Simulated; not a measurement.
**W: stress in a strained cell**

Aim: deform W (equal xx and yy strain of -2 %) and compute stress, forces and field gradients with LAPW, PAW and all-electron datasets made for the crystal.

Computed with an electronic-structure code (DFT LDA, scalar-relativistic, unless a step's input says otherwise).

### 1 The structure to begin with

Symmetry: Fm-3m, No. 225, cubic system. The conventional cell has a = 4.060 Å, b = 4.060 Å, c = 4.060 Å, α = 90.00°, β = 90.00°, γ = 90.00°. W (site symmetry m-3m) is surrounded by 12 W at 2.87 Å.

Structure file:

```xyz
1
Lattice="0.0000 2.0300 2.0300 2.0300 0.0000 2.0300 2.0300 2.0300 0.0000" Properties=species:S:1:pos:R:3 pbc="T T T"
W     0.0000    0.0000    0.0000
```

### 2 The deformed structure

Space group Fm-3m before, I4/mmm after.

### 3 LAPW, all electrons

The input, input.yaml:

```yaml
crystal:
  lattice:
    - [0.0, 1.9894, 2.03]
    - [1.9894, 0.0, 2.03]
    - [1.9894, 1.9894, 0.0]
  atoms:
    - { symbol: W, position: [0.0, 0.0, 0.0] }
kpoints:
  mp_grid: { grid: [14, 14, 14] }
  band_path:
    path:
      - [0.0, 0.0, 0.0]
      - [0.0, 0.5, 0.5]
      - [0.25, 0.75, 0.5]
      - [0.0, 0.5, 0.0]
      - [0.0, 0.0, 0.0]
      - [0.5, 0.5, 0.0]
      - [0.37005, 0.62995, 0.0]
      - [-0.37005, 0.37005, 0.0]
      - [0.0, 0.0, 0.0]
    npoints: 5
scf:
  occupations: { method: fermi_dirac, width: 0.05 }
hamiltonian:
  xc: lda
  pseudopotentials: { kind: all_electron, lapw: { basis_error: 0.00025 } }
output:
  forces: true
  stress: true
  eigenvalues: true
```

The run is started by

```console
> dft run input.yaml --threads 1 --pin off --max-ram 3072MiB --backend cpu --events-out ev --progress --plain --runs-dir out
```

Log, shortened:

```text
LAPW: plane waves up to 9.031 Å⁻¹, error target 2.5e-4 eV per atom; small_component_spin mean_spin; W in spheres of 1.407 Å, 44 of its electrons in bands, Dirac shells []
[...]
Pseudopotentials: kind: all_electron
Pseudopotential: W, LAPW, valence charge 44, Koelling and Harmon's equation, gaussian nucleus
Functional definition: SPW92
[...]
Crystal: 1 atoms, lattice volume = 16.068 Å³
Basis set: ecut = 310.7119249708331 eV, 181 PW (Γ), exchange–correlation at level 2
Bands: 27, of which v1, the nominal top of the filled ones, is band 22 counted from 1 (21 counted from 0)
Symmetry: 16 space group operations
Space group: I4/mmm (ITA 139), of the structure as read, at distance tolerance 2.5e-5 Å
k-points: 244 of 2744
[...]
SCF iter   1: F=—  HF=-438947.133145 eV  |F-HF|=—  |Δ(HF+E_count)|=         —  Δρ=3.09e-2  dr2=7.93e-2  ethr=1.79e-4  ⟨swp⟩=3.0  Hψ=40679  notcnv=0
[...]
the basis was enlarged: its passes take 1.4 MiB over the memory plan, 1 of 1 planned eigensolver slots
[...]
SCF iter   8: F=-438946.928379 eV  HF=-438946.928380 eV  |F-HF|=3.08e-8  |Δ(HF+E_count)|=   3.11e-7  Δρ=2.52e-5  dr2=8.85e-8  ethr=3.67e-9  ⟨swp⟩=2.0  Hψ=19322  notcnv=0
[...]
NSCF: frozen V_eff on 41 k-points
SCF converged after 8 iterations
Free energy (F): -438946.928379 eV
[...]
E sigma→0 (E₀):  -438946.923620 eV
Entropy (-TS):   -0.009519 eV (-9.519 meV/atom)
Fermi energy:    27.878888 eV
[...]
--- Forces (eV/Å), atoms counted from 1 ---
  atom   1  W      0.00000000     0.00000000     0.00000000
[...]
--- Stress (GPa, compression-positive) ---
       -9.091130       0.000000       0.000000
        0.000000      -9.091130       0.000000
        0.000000       0.000000      -3.361209
  P = ⅓ Tr σ = -7.1812 GPa (-71.812 kbar)
--- Band table (eV; the first three rows and the last of 244) ---
  k-point 0: bands = ["-388.6327", "-388.6304", "-388.6304", "-204.2456", "-204.2429", "-204.2243", "-204.2243", "-204.2172", "-45.6458", "-9.2860", "-9.2646", "-9.2646", "0.1468", "0.1481", "0.1481", "0.1605", "0.1951", "0.2038", "0.2038", "18.8465", "27.1058", "27.3743", "27.3743", [...]
[...]
```

It took 21 s on 1 thread of Intel Xeon 6975P-C (Granite Rapids), shared host; peak memory 0.59 GiB.

Result: pressure -7.18 GPa; no gap.

### 4 PAW on the default files

The input, input.yaml:

```yaml
crystal:
  lattice:
    - [0.0, 1.9894, 2.03]
    - [1.9894, 0.0, 2.03]
    - [1.9894, 1.9894, 0.0]
  atoms:
    - { symbol: W, position: [0.0, 0.0, 0.0] }
kpoints:
  mp_grid: { grid: [14, 14, 14] }
scf:
  occupations: { method: fermi_dirac, width: 0.05 }
hamiltonian:
  xc: lda
  pseudopotentials: { kind: paw }
output:
  forces: true
  stress: true
  eigenvalues: true
  efg: { contact_densities: true }
```

The run is started by

```console
> dft run input.yaml --threads 1 --pin off --max-ram 3072MiB --backend cpu --events-out ev --progress --plain --runs-dir out
```

Log, shortened:

```text
W: output.efg is read without spin–orbit coupling, which moves field gradients at and beside such atoms by some per cent and up to a factor of two; PAW files take it under magnetization.noncollinear and magnetization.spin_orbit
[...]
Pseudopotentials: kind: paw
Pseudopotential: W, paw, valence charge 14, recommended cutoff 420 eV (normal)
[... 1 set-up line as earlier in the session ...]
[...]
Crystal: 1 atoms, lattice volume = 16.068 Å³
Basis set: ecut = 420 eV, 331 PW (Γ)
Bands: 11, of which v1, the nominal top of the filled ones, is band 7 counted from 1 (6 counted from 0)
[... 2 set-up lines as earlier in the session ...]
k-points: 244 of 2744
[...]
SCF iter   1: F=—  HF=-10129.354470 eV  |F-HF|=—  |Δ(HF+E_count)|=         —  Δρ=7.19e-3  dr2=6.80e-3  ethr=1.77e-3  ⟨swp⟩=5.2  Hψ=14385  notcnv=0
[...]
SCF converged after 6 iterations
Free energy (F): -10129.351830 eV
[...]
E sigma→0 (E₀):  -10129.347072 eV
Entropy (-TS):   -0.009516 eV (-9.516 meV/atom)
Fermi energy:    21.432351 eV
[...]
--- Forces (eV/Å), atoms counted from 1 ---
  atom   1  W     -0.00000000     0.00000000     0.00000000
[...]
--- Stress (GPa, compression-positive) ---
       -9.125514       0.000000       0.000000
        0.000000      -9.125514      -0.000000
        0.000000       0.000000      -3.394685
  P = ⅓ Tr σ = -7.2152 GPa (-72.152 kbar)
--- PAW observables at the nuclei: V_zz in 10²¹ V/m², potentials from the cell's mean, atoms counted from 1 ---
  atom   1  W  V_zz =    -1.240837   η = 0.0000   by run symmetry: allowed
            electrostatic potential = -14821.315216 V   contact ρ = 8788779.521098 e/Å³
--- Band table (eV; the first three rows and the last of 244) ---
  k-point 0: bands = ["-52.0932", "-15.7277", "-15.7062", "-15.7062", "12.3995", "20.6599", "20.9284", "20.9284", "23.8088", "24.2224", "34.3965"]
[...]
```

Run time: 2 s. Hardware: 1 thread of Intel Xeon 6975P-C (Granite Rapids), shared host; peak memory 0.39 GiB.

Result: pressure -7.22 GPa; no gap; Vzz W -1.24 (η = 0.00) (10²¹ V/m²).

### 5 Datasets made for this crystal

Edit input.yaml of step 4 so:

```diff
@@ -13,3 +13,3 @@
   xc: lda
-  pseudopotentials: { kind: paw }
+  pseudopotentials: { kind: all_electron, datasets: crystal }
 output:
```

The run is started by

```console
> dft run input.yaml --threads 1 --pin off --max-ram 3072MiB --backend cpu --events-out ev --progress --plain --runs-dir out
```

Log, shortened:

```text
[...]
W: output.efg is read without spin–orbit coupling, which moves field gradients at and beside such atoms by some per cent and up to a factor of two; PAW files take it under magnetization.noncollinear and magnetization.spin_orbit
[...]
[... 1 set-up line as earlier in the session ...]
Pseudopotential: W, paw, valence charge 28, recommended cutoff 300 eV (normal), Koelling and Harmon's equation, gaussian nucleus
[... 1 set-up line as earlier in the session ...]
[...]
Crystal: 1 atoms, lattice volume = 16.068 Å³
Basis set: ecut = 300 eV, 177 PW (Γ)
Bands: 7, of which v1, the nominal top of the filled ones, is band 3 counted from 1 (2 counted from 0)
[... 2 set-up lines as earlier in the session ...]
k-points: 244 of 2744
[...]
Fermi energy:    27.878852 eV
[...]
  The terms above E_closure are by the made datasets' own strengths, without shells solved beside the bands.
--- Forces (eV/Å), atoms counted from 1 ---
  atom   1  W     -0.00000000     0.00000000     0.00000000
[...]
--- Stress (GPa, compression-positive) ---
       -9.090296       0.000000       0.000000
        0.000000      -9.090296       0.000000
        0.000000       0.000000      -3.359213
  P = ⅓ Tr σ = -7.1799 GPa (-71.799 kbar)
  It holds what live shells' own plane waves past their cutoff add
--- PAW observables at the nuclei: V_zz in 10²¹ V/m², potentials from the cell's mean, atoms counted from 1 ---
  atom   1  W  V_zz =    -1.175486   η = 0.0000   by run symmetry: allowed
            electrostatic potential = -14815.214371 V   contact ρ = 8784144.043876 e/Å³
--- Band table (eV; the first three rows and the last of 244) ---
  k-point 0: bands = ["18.8465", "27.1057", "27.3743", "27.3743", "30.2549"]
[...]
```

Run time: 8 s. Hardware: 1 thread of Intel Xeon 6975P-C (Granite Rapids), shared host; peak memory 0.51 GiB.

In short: pressure -7.18 GPa; no gap; Vzz W -1.18 (η = 0.00) (10²¹ V/m²).

### 6 Side by side

Stress (GPa, compression positive):

```
          method     xx     yy     zz    yz    xz    xy
            LAPW  -9.09  -9.09  -3.36  0.00  0.00  0.00
             PAW  -9.13  -9.13  -3.39  0.00  0.00  0.00
crystal datasets  -9.09  -9.09  -3.36  0.00  0.00  0.00
```

```
          method  pressure (GPa)  Vzz W (10²¹ V/m²)  SCF cycles, all passes
            LAPW           -7.18                  –                       8
             PAW           -7.22              -1.24                       6
crystal datasets           -7.18              -1.18                       7
```

### 7 Results

| quantity | value |
| --- | --- |
| pressure | LAPW -7.18, PAW -7.22, crystal datasets -7.18 GPa |
| largest shear or deviatoric stress (LAPW) | 3.82 GPa |

In words: The largest part of the stress beyond the pressure is 3.82 GPa in size, in the zz component. No run of the undeformed cell stands beside it, so the pressure holds what the given cell had before the change. PAW: stress within 0.03 GPa of LAPW. Crystal datasets: stress within 0.01 GPa of LAPW. Spin-orbit coupling is left out, though the cell holds W; in elements this heavy it can shift bands and gaps by tenths of an eV.
